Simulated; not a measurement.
A run of the program:

Contents of input.yaml:

```yaml
crystal:
  lattice:
    - [2.7668085886, 0.0, 0.0]
    - [-1.3834042943, 2.3961265251, 0.0]
    - [0.0, 0.0, 4.46223994]
  atoms:
    - { symbol: W, position: [0.6666666667, 0.3333333333, 0.0] }
    - { symbol: Ru, position: [0.0, 0.0, 0.5] }
hamiltonian:
  xc: pbesol
  pseudopotentials: { kind: paw }
kpoints:
  mp_grid: { grid: [8, 8, 5] }
scf:
  occupations: { method: fermi_dirac, width: 0.05 }
phonons:
  method: dfpt
```

Potentials or basis: built-in PAW.

Launch:

```sh
$ dft run input.yaml --threads 2 --pin off --max-ram 5632MiB --backend cpu --events-out ev --progress --plain --runs-dir out
```

Hardware: 2 threads of Intel(R) Xeon(R) Processor @ 2.50GHz (Skylake/Cascade Lake), on a shared host.

Question: How long does it take, and how much memory?

Answer: It took 18 s on 2 threads of Intel(R) Xeon(R) Processor @ 2.50GHz (Skylake/Cascade Lake) (shared host), peak memory 0.46 GiB. Counts: scf iterations 9, plane waves 579, k points 63, bands 19.
